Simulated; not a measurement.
# GaP: the γ surface of a lattice plane

Aim: map the energy of GaP (R-3m, No. 166; 12 atoms in the cell) over two coordinates, and find its wells, ridges and stiffness.

Method: DFT LDA, scalar-relativistic, plane waves, PAW.

7 further runs of the same task are left out: 7 set aside as unsound or not needed. Runs told in other sessions of the task aren't counted.

## 1. The structure to begin with

Symmetry: R-3m, No. 166, trigonal system. The conventional cell has a = 3.795 Å, b = 3.795 Å, c = 18.901 Å, α = 90.00°, β = 90.00°, γ = 120.00°. Ga (site symmetry 3m) is surrounded by 3 P at 2.35 Å and 1 Ga at 2.42 Å. P (site symmetry 3m) has 1 P at 2.19 Å and 3 Ga at 2.35 Å in its first shell of neighbours.

Structure file:

```xyz
4
Lattice="1.8973 1.0954 6.3005 -1.8973 1.0954 6.3005 0.0000 -2.1908 6.3005" Properties=species:S:1:pos:R:3 pbc="T T T"
Ga    0.0000    0.0000    8.2406
Ga    0.0000    0.0000   10.6608
P     0.0000    0.0000    1.0969
P     0.0000    0.0000   17.8045
```

It goes back to an entry of the Materials Project, which need not be the stable form.

It is the result of an earlier relaxation at this level (volume 19.64 Å³/atom; gap on the mesh: 0.74 eV).

## 2. The zero of the map: the relaxed cell repeated 3 times

input.yaml

```yaml
crystal:
  lattice:
    - [-1.8972662909, -3.2861616113, 0.0]
    - [1.8972662909, -3.2861616113, 0.0]
    - [0.0, 0.0, 18.9014731021]
  atoms:
    - { symbol: Ga, position: [1.0, 1.0, 0.4359784396] }
    - { symbol: Ga, position: [0.3333333333, 0.3333333333, 0.7693117729] }
    - { symbol: Ga, position: [0.6666666667, 0.6666666667, 0.1026451062] }
    - { symbol: Ga, position: [1.0, 1.0, 0.5640215604] }
    - { symbol: Ga, position: [0.3333333333, 0.3333333333, 0.8973548938] }
    - { symbol: Ga, position: [0.6666666667, 0.6666666667, 0.2306882271] }
    - { symbol: P, position: [1.0, 1.0, 0.0580350955] }
    - { symbol: P, position: [0.3333333333, 0.3333333333, 0.3913684288] }
    - { symbol: P, position: [0.6666666667, 0.6666666667, 0.7247017622] }
    - { symbol: P, position: [1.0, 1.0, 0.9419649045] }
    - { symbol: P, position: [0.3333333333, 0.3333333333, 0.2752982378] }
    - { symbol: P, position: [0.6666666667, 0.6666666667, 0.6086315712] }
basis:
  ecutwfc: 420
kpoints:
  mp_grid: { grid: [8, 8, 2] }
hamiltonian:
  xc: lda
  pseudopotentials: { kind: paw, paw: { folder: soft_1 } }
scf:
  occupations: { method: gaussian, width: 0.05 }
output:
  forces: true
  stress: true
  eigenvalues: true
```

Started as:

```bash
$ dft run input.yaml --threads 2 --pin off --max-ram 4096MiB --backend cpu --events-out ev --progress --plain --runs-dir out
```

Standard output, cut to the lines that bear on the results:

```text
Warning: <dir> the record states the generating functional pbe (its physics header spells it `PBE`), which answers neither for hamiltonian.xc's functional nor for the lda family's — results may be inconsistent (PPs are generated against a specific XC)
[...]
Warning: RAYON_NUM_THREADS=2 ignored (pool sized by the plan → 2); use --threads N
[...]
Pseudopotentials: kind: paw
Pseudopotential: Ga, paw, valence charge 13, recommended cutoff 420 eV (normal), <dir>
Pseudopotential: P, paw, valence charge 5, recommended cutoff 420 eV (normal), <dir>
Functional definition: SPW92
[...]
Crystal: 12 atoms, lattice volume = 235.691 Å³
Basis set: ecut = 420 eV, 4623 PW (Γ)
Bands: 66, of which v1, the nominal top of the filled ones, is band 54 counted from 1 (53 counted from 0)
Symmetry: 36 space group operations
[...]
SCF converged after 9 iterations
Free energy (F): -26601.123103 eV
[...]
E sigma→0 (E₀):  -26601.123103 eV
Fermi energy:    7.858395 eV
[...]
--- Forces (eV/Å), atoms counted from 1 ---
  atom   1  Ga     0.00000000     0.00000000    -0.00414458
  atom   2  Ga     0.00000000     0.00000000    -0.00414458
  atom   3  Ga     0.00000000     0.00000000    -0.00414458
  atom   4  Ga     0.00000000    -0.00000000     0.00414458
  atom   5  Ga     0.00000000    -0.00000000     0.00414458
  atom   6  Ga    -0.00000000     0.00000000     0.00414458
  atom   7  P     -0.00000000     0.00000000     0.00176443
  atom   8  P      0.00000000     0.00000000     0.00176443
[...]
--- Stress (GPa, compression-positive) ---
        0.037796      -0.000000       0.000000
       -0.000000       0.037796       0.000000
        0.000000       0.000000      -0.063338
  P = ⅓ Tr σ = 0.0041 GPa (0.041 kbar)
--- Band table (eV; the first three rows and the last of 20) ---
[...]
```

Wall time 4.7 s (2 threads of Intel Xeon 6975P-C (Granite Rapids), shared host); peak memory 0.65 GiB.

## 3. Plan of the scan

Gamma surface: rigid slide across a plane, one fault a cell; the plane is (0 0 1) of the conventional cell, and the faces at the cut hold P and P.

- slide along a1: 12 values from 0.000 to 0.917, periodic
- slide along a2: 12 values from 0.000 to 0.917, periodic

Nothing else is relaxed (rigid halves, spacing across the cut fixed). Energies count from the perfect crystal.

The two vectors of the plane (Å): (-1.897, -3.286, 0.000); (1.897, -3.286, 0.000).

Below, 8 of the grid's runs; all are launched alike.

## 4. Grid point (8/12, 8/12) of the map's two axes

input.yaml

```yaml
crystal:
  lattice:
    - [-1.8972662909, -3.2861616113, 0.0]
    - [1.8972662909, -3.2861616113, 0.0]
    - [0.0, -4.3815488151, 18.9014731021]
  atoms:
    - { symbol: Ga, position: [0.9315810403, 0.9315810403, 0.1026284396] }
    - { symbol: Ga, position: [0.0426921514, 0.0426921514, 0.4359617729] }
    - { symbol: Ga, position: [0.1538032625, 0.1538032625, 0.7692951062] }
    - { symbol: Ga, position: [0.8462189597, 0.8462189597, 0.2306715604] }
    - { symbol: Ga, position: [-0.0426699292, -0.0426699292, 0.5640048938] }
    - { symbol: Ga, position: [0.0684411819, 0.0684411819, 0.8973382271] }
    - { symbol: P, position: [0.516876603, 0.516876603, 0.7246850955] }
    - { symbol: P, position: [0.2946543808, 0.2946543808, 0.0580184288] }
    - { symbol: P, position: [0.4057654919, 0.4057654919, 0.3913517622] }
    - { symbol: P, position: [0.5942567303, 0.5942567303, 0.6086149045] }
    - { symbol: P, position: [-0.2946321586, -0.2946321586, 0.9419482378] }
    - { symbol: P, position: [0.4831456192, 0.4831456192, 0.2752815712] }
basis:
  ecutwfc: 420
kpoints:
  mp_grid: { grid: [8, 8, 2] }
hamiltonian:
  xc: lda
  pseudopotentials: { kind: paw, paw: { folder: soft_1 } }
scf:
  occupations: { method: gaussian, width: 0.05 }
output:
  forces: true
  stress: true
  eigenvalues: true
```

Started as:

```bash
$ dft run input.yaml --threads 2 --pin off --max-ram 4096MiB --backend cpu --events-out ev --progress --plain --runs-dir out
```

Standard output, cut to the lines that bear on the results:

```text
Warning: <dir> the record states the generating functional pbe (its physics header spells it `PBE`), which answers neither for hamiltonian.xc's functional nor for the lda family's — results may be inconsistent (PPs are generated against a specific XC)
[...]
Warning: crystal.symmetry: narrowed to the stabiliser of the k-point mesh — unitary ops 12 → 4; excluded 8 operations that carry a point of the 8×8×2 mesh (shift [0, 0, 0]) off the mesh (the run samples exactly the mesh kpoints.mp_grid names, as under crystal.symmetry.detect: false, and [...]
Warning: RAYON_NUM_THREADS=2 ignored (pool sized by the plan → 2); use --threads N
[...]
[... 1 set-up line as earlier in the session ...]
[...]
Fermi energy:    7.310325 eV
[...]
--- Forces (eV/Å), atoms counted from 1 ---
  atom   1  Ga     0.00000000     0.00387332    -0.27746305
  atom   2  Ga     0.00000000    -0.00168975    -0.04540841
  atom   3  Ga     0.00000000    -0.00010381    -0.14707957
  atom   4  Ga     0.00000000     0.00010381     0.14707957
  atom   5  Ga     0.00000000     0.00168975     0.04540841
  atom   6  Ga     0.00000000    -0.00387332     0.27746305
  atom   7  P      0.00000000     0.00459387     0.10341633
  atom   8  P      0.00000000    -0.00995387     0.11935619
[...]
--- Stress (GPa, compression-positive) ---
       -1.153922      -0.000000       0.000000
       -0.000000      -1.126453       0.026294
        0.000000       0.026294       0.112059
  P = ⅓ Tr σ = -0.7228 GPa (-7.228 kbar)
--- Band table (eV; the first three rows and the last of 42) ---
[...]
```

Run time: 13 s. Hardware: 2 threads of Intel Xeon 6975P-C (Granite Rapids), shared host; peak memory 0.81 GiB.

Energy on the map's scale: 1.95 J/m².

## 5. Grid point (6/12, 8/12) of the map's two axes

input.yaml

```yaml
crystal:
  lattice:
    - [-1.8972662909, -3.2861616113, 0.0]
    - [1.8972662909, -3.2861616113, 0.0]
    - [0.3162110485, -3.8338552132, 18.9014731021]
  atoms:
    - { symbol: Ga, position: [0.9486857802, 0.9315810403, 0.1026284396] }
    - { symbol: Ga, position: [0.1153524469, 0.0426921514, 0.4359617729] }
    - { symbol: Ga, position: [0.2820191135, 0.1538032625, 0.7692951062] }
    - { symbol: Ga, position: [0.8846642198, 0.8462189597, 0.2306715604] }
    - { symbol: Ga, position: [0.0513308865, -0.0426699292, 0.5640048938] }
    - { symbol: Ga, position: [0.2179975531, 0.0684411819, 0.8973382271] }
    - { symbol: P, position: [0.6376574522, 0.516876603, 0.7246850955] }
    - { symbol: P, position: [0.3043241189, 0.2946543808, 0.0580184288] }
    - { symbol: P, position: [0.4709907856, 0.4057654919, 0.3913517622] }
    - { symbol: P, position: [0.6956925477, 0.5942567303, 0.6086149045] }
    - { symbol: P, position: [-0.1376407856, -0.2946321586, 0.9419482378] }
    - { symbol: P, position: [0.5290258811, 0.4831456192, 0.2752815712] }
basis:
  ecutwfc: 420
kpoints:
  mp_grid: { grid: [8, 8, 2] }
hamiltonian:
  xc: lda
  pseudopotentials: { kind: paw, paw: { folder: soft_1 } }
scf:
  occupations: { method: gaussian, width: 0.05 }
output:
  forces: true
  stress: true
  eigenvalues: true
```

Started as:

```bash
$ dft run input.yaml --threads 2 --pin off --max-ram 4096MiB --backend cpu --events-out ev --progress --plain --runs-dir out
```

Standard output, cut to the lines that bear on the results:

```text
[...]
SCF converged after 14 iterations
Free energy (F): -26599.788995 eV
[...]
E sigma→0 (E₀):  -26599.787032 eV
Entropy (-TS):   -0.003925 eV (-0.327 meV/atom)
Fermi energy:    7.353690 eV
[...]
--- Forces (eV/Å), atoms counted from 1 ---
  atom   1  Ga    -0.19825810    -0.27689696    -0.16229296
  atom   2  Ga    -0.00490839     0.00178883    -0.03940475
  atom   3  Ga    -0.09358879    -0.00958594    -0.14510329
[...]
  atom   5  Ga     0.00490839    -0.00178883     0.03940475
  atom   6  Ga     0.19825810     0.27689696     0.16229296
  atom   7  P      0.00741484    -0.01002075     0.08180137
  atom   8  P      0.84212824     0.50507978    -0.23488916
[...]
--- Stress (GPa, compression-positive) ---
       -1.480795      -0.403288       1.413356
       -0.403288      -0.527858       0.109527
        1.413357       0.109527       0.004177
  P = ⅓ Tr σ = -0.6682 GPa (-6.682 kbar)
--- Band table (eV; the first three rows and the last of 68) ---
[...]
```

It took 20 s on 2 threads of Intel Xeon 6975P-C (Granite Rapids), shared host; peak memory 1 GiB.

On the map this point reads 1.71 J/m².

## 6. Changing settings: xc_grid 3, xc revpbe

Changes to input.yaml since step 5:

```diff
@@ -20,2 +20,3 @@
   ecutwfc: 420
+  xc_grid: 3
 kpoints:
@@ -23,3 +24,3 @@
 hamiltonian:
-  xc: lda
+  xc: revpbe
   pseudopotentials: { kind: paw, paw: { folder: soft_1 } }
@@ -29,3 +30,3 @@
   forces: true
+  eigenvalues: true
   stress: true
-  eigenvalues: true
```

Started as:

```bash
$ dft run input.yaml --threads 2 --pin off --max-ram 4096MiB --backend cpu --events-out ev --progress --plain --runs-dir out
```

Standard output, cut to the lines that bear on the results:

```text
Warning: RAYON_NUM_THREADS=2 ignored (pool sized by the plan → 2); use --threads N
[...]
[... 3 set-up lines as earlier in the session ...]
Functional definition: revPBE
[...]
Crystal: 12 atoms, lattice volume = 235.691 Å³
[...]
  atom   5  Ga     0.00665240     0.00059022     0.05892671
  atom   6  Ga     0.19821397     0.28253415     0.22310845
  atom   7  P      0.00901848    -0.00870432    -0.02488754
  atom   8  P      0.86782735     0.51465767    -0.40234447
[...]
--- Stress (GPa, compression-positive) ---
        5.668104      -0.405233       1.473343
       -0.405233       6.599040       0.121617
        1.473343       0.121617       6.800074
  P = ⅓ Tr σ = 6.3557 GPa (63.557 kbar)
--- Band table (eV; the first three rows and the last of 68) ---
[...]
```

It took 20 s on 2 threads of Intel Xeon 6975P-C (Granite Rapids), shared host; peak memory 1.1 GiB.

| run | ending | energy change | pressure (GPa) | gap (eV) | force (eV/Å) | cycles | time |
| --- | --- | --- | --- | --- | --- | --- | --- |
| step 5 | converged | - | -0.7 | 0.00 | 1.01 | 14 | 20 s |
| variant | converged | not comparable | 6.4 | 0.00 | 1.09 | 14 | 20 s |

Total energies don't compare across a change of functional; the pressure goes from -0.7 to 6.4 GPa and the largest force goes from 1.01 to 1.09 eV/Å. The numerical grids changed too.

## 7. Grid point (4/12, 4/12) of the map's two axes

input.yaml

```yaml
crystal:
  lattice:
    - [-1.8972662909, -3.2861616113, 0.0]
    - [1.8972662909, -3.2861616113, 0.0]
    - [0.0, -2.1907744075, 18.9014731021]
  atoms:
    - { symbol: Ga, position: [0.9657905201, 0.9657905201, 0.1026284396] }
    - { symbol: Ga, position: [0.1880127424, 0.1880127424, 0.4359617729] }
    - { symbol: Ga, position: [0.4102349646, 0.4102349646, 0.7692951062] }
    - { symbol: Ga, position: [0.9231094799, 0.9231094799, 0.2306715604] }
    - { symbol: Ga, position: [0.1453317021, 0.1453317021, 0.5640048938] }
    - { symbol: Ga, position: [0.3675539243, 0.3675539243, 0.8973382271] }
    - { symbol: P, position: [0.7584383015, 0.7584383015, 0.7246850955] }
    - { symbol: P, position: [0.3139938571, 0.3139938571, 0.0580184288] }
    - { symbol: P, position: [0.5362160793, 0.5362160793, 0.3913517622] }
    - { symbol: P, position: [0.7971283652, 0.7971283652, 0.6086149045] }
    - { symbol: P, position: [0.0193505874, 0.0193505874, 0.9419482378] }
    - { symbol: P, position: [0.5749061429, 0.5749061429, 0.2752815712] }
basis:
  ecutwfc: 420
kpoints:
  mp_grid: { grid: [8, 8, 2] }
hamiltonian:
  xc: lda
  pseudopotentials: { kind: paw, paw: { folder: soft_1 } }
scf:
  occupations: { method: gaussian, width: 0.05 }
output:
  forces: true
  stress: true
  eigenvalues: true
```

Started as:

```bash
$ dft run input.yaml --threads 2 --pin off --max-ram 4096MiB --backend cpu --events-out ev --progress --plain --runs-dir out
```

Standard output, cut to the lines that bear on the results:

```text
Warning: <dir> the record states the generating functional pbe (its physics header spells it `PBE`), which answers neither for hamiltonian.xc's functional nor for the lda family's — results may be inconsistent (PPs are generated against a specific XC)
[...]
Warning: crystal.symmetry: narrowed to the stabiliser of the k-point mesh — unitary ops 12 → 4; excluded 8 operations that carry a point of the 8×8×2 mesh (shift [0, 0, 0]) off the mesh (the run samples exactly the mesh kpoints.mp_grid names, as under crystal.symmetry.detect: false, and [...]
Warning: RAYON_NUM_THREADS=2 ignored (pool sized by the plan → 2); use --threads N
[...]
[... 1 set-up line as earlier in the session ...]
[...]
Fermi energy:    7.518805 eV
[...]
--- Forces (eV/Å), atoms counted from 1 ---
  atom   1  Ga     0.00000000    -0.00579247    -0.38681382
  atom   2  Ga     0.00000000     0.00058945    -0.04462823
  atom   3  Ga     0.00000000    -0.00117849    -0.27798097
  atom   4  Ga     0.00000000     0.00117849     0.27798097
  atom   5  Ga     0.00000000    -0.00058945     0.04462823
  atom   6  Ga     0.00000000     0.00579247     0.38681382
  atom   7  P      0.00000000     0.00283823     0.14958145
  atom   8  P      0.00000000    -0.00914145     0.66205707
[...]
--- Stress (GPa, compression-positive) ---
       -0.483473       0.000000       0.000000
        0.000000      -0.498585      -0.067584
        0.000000      -0.067584       1.259115
  P = ⅓ Tr σ = 0.0924 GPa (0.924 kbar)
--- Band table (eV; the first three rows and the last of 42) ---
[...]
```

Wall time 13 s (2 threads of Intel Xeon 6975P-C (Granite Rapids), shared host); peak memory 0.8 GiB.

That is 2.45 J/m² from the zero.

## 8. Grid point (4/12, 10/12) of the map's two axes

input.yaml

```yaml
crystal:
  lattice:
    - [-1.8972662909, -3.2861616113, 0.0]
    - [1.8972662909, -3.2861616113, 0.0]
    - [0.9486331454, -3.8338552132, 18.9014731021]
  atoms:
    - { symbol: Ga, position: [0.9657905201, 0.9144763004, 0.1026284396] }
    - { symbol: Ga, position: [0.1880127424, -0.0299681441, 0.4359617729] }
    - { symbol: Ga, position: [0.4102349646, 0.0255874115, 0.7692951062] }
    - { symbol: Ga, position: [0.9231094799, 0.8077736996, 0.2306715604] }
    - { symbol: Ga, position: [0.1453317021, -0.1366707448, 0.5640048938] }
    - { symbol: Ga, position: [0.3675539243, -0.0811151893, 0.8973382271] }
    - { symbol: P, position: [0.7584383015, 0.3960957537, 0.7246850955] }
    - { symbol: P, position: [0.3139938571, 0.2849846426, 0.0580184288] }
    - { symbol: P, position: [0.5362160793, 0.3405401982, 0.3913517622] }
    - { symbol: P, position: [0.7971283652, 0.4928209129, 0.6086149045] }
    - { symbol: P, position: [0.0193505874, -0.4516235315, 0.9419482378] }
    - { symbol: P, position: [0.5749061429, 0.4372653574, 0.2752815712] }
basis:
  ecutwfc: 420
kpoints:
  mp_grid: { grid: [8, 8, 2] }
hamiltonian:
  xc: lda
  pseudopotentials: { kind: paw, paw: { folder: soft_1 } }
scf:
  occupations: { method: gaussian, width: 0.05 }
output:
  forces: true
  stress: true
  eigenvalues: true
```

Started as:

```bash
$ dft run input.yaml --threads 2 --pin off --max-ram 4096MiB --backend cpu --events-out ev --progress --plain --runs-dir out
```

Standard output, cut to the lines that bear on the results:

```text
[...]
SCF converged after 14 iterations
Free energy (F): -26600.411224 eV
[...]
E sigma→0 (E₀):  -26600.410227 eV
Entropy (-TS):   -0.001994 eV (-0.166 meV/atom)
Fermi energy:    7.430398 eV
[...]
--- Forces (eV/Å), atoms counted from 1 ---
  atom   1  Ga    -0.30936880    -0.18160660    -0.05315890
  atom   2  Ga    -0.00475539    -0.00303125    -0.02151543
  atom   3  Ga    -0.13801317    -0.08029224    -0.07067026
[...]
  atom   5  Ga     0.00475539     0.00303125     0.02151543
  atom   6  Ga     0.30936880     0.18160660     0.05315890
  atom   7  P      0.01119595     0.00782888     0.02232483
  atom   8  P      1.19531960     0.69209350    -0.75727267
[...]
--- Stress (GPa, compression-positive) ---
       -0.703863      -0.404124       1.940361
       -0.404124      -0.233653       1.121043
        1.940361       1.121043      -0.748072
  P = ⅓ Tr σ = -0.5619 GPa (-5.619 kbar)
--- Band table (eV; the first three rows and the last of 68) ---
[...]
```

Run time: 19 s. Hardware: 2 threads of Intel Xeon 6975P-C (Granite Rapids), shared host; peak memory 1 GiB.

On the map this point reads 0.91 J/m².

## 9. Grid point (6/12, 9/12) of the map's two axes

input.yaml

```yaml
crystal:
  lattice:
    - [-1.8972662909, -3.2861616113, 0.0]
    - [1.8972662909, -3.2861616113, 0.0]
    - [0.4743165727, -4.1077020141, 18.9014731021]
  atoms:
    - { symbol: Ga, position: [0.9486857802, 0.9230286703, 0.1026284396] }
    - { symbol: Ga, position: [0.1153524469, 0.0063620037, 0.4359617729] }
    - { symbol: Ga, position: [0.2820191135, 0.089695337, 0.7692951062] }
    - { symbol: Ga, position: [0.8846642198, 0.8269963297, 0.2306715604] }
    - { symbol: Ga, position: [0.0513308864, -0.089670337, 0.5640048938] }
    - { symbol: Ga, position: [0.2179975531, -0.0063370037, 0.8973382271] }
    - { symbol: P, position: [0.6376574522, 0.4564861784, 0.7246850955] }
    - { symbol: P, position: [0.3043241189, 0.2898195117, 0.0580184288] }
    - { symbol: P, position: [0.4709907856, 0.373152845, 0.3913517622] }
    - { symbol: P, position: [0.6956925477, 0.5435388216, 0.6086149045] }
    - { symbol: P, position: [-0.1376407856, -0.373127845, 0.9419482378] }
    - { symbol: P, position: [0.5290258811, 0.4602054883, 0.2752815712] }
basis:
  ecutwfc: 420
kpoints:
  mp_grid: { grid: [8, 8, 2] }
hamiltonian:
  xc: lda
  pseudopotentials: { kind: paw, paw: { folder: soft_1 } }
scf:
  occupations: { method: gaussian, width: 0.05 }
output:
  forces: true
  stress: true
  eigenvalues: true
```

Started as:

```bash
$ dft run input.yaml --threads 2 --pin off --max-ram 4096MiB --backend cpu --events-out ev --progress --plain --runs-dir out
```

Standard output, cut to the lines that bear on the results:

```text
[...]
SCF converged after 14 iterations
Free energy (F): -26599.815626 eV
[...]
E sigma→0 (E₀):  -26599.813976 eV
Entropy (-TS):   -0.003300 eV (-0.275 meV/atom)
Fermi energy:    7.335805 eV
[...]
--- Forces (eV/Å), atoms counted from 1 ---
  atom   1  Ga    -0.29385841    -0.17418459    -0.17514470
  atom   2  Ga    -0.00322233    -0.00152229    -0.03245974
  atom   3  Ga    -0.08999673    -0.05143087    -0.13215869
[...]
  atom   5  Ga     0.00322233     0.00152229     0.03245974
  atom   6  Ga     0.29385841     0.17418459     0.17514470
  atom   7  P      0.00266475     0.00399025     0.07028006
  atom   8  P      0.97449805     0.56606185    -0.27581491
[...]
--- Stress (GPa, compression-positive) ---
       -1.357068      -0.607674       1.328118
       -0.607674      -0.638804       0.812452
        1.328118       0.812452      -0.089717
  P = ⅓ Tr σ = -0.6952 GPa (-6.952 kbar)
--- Band table (eV; the first three rows and the last of 68) ---
[...]
```

Wall time 21 s (2 threads of Intel Xeon 6975P-C (Granite Rapids), shared host); peak memory 0.99 GiB.

That is 1.68 J/m² from the zero.

(Continued in part 2 of 3.)
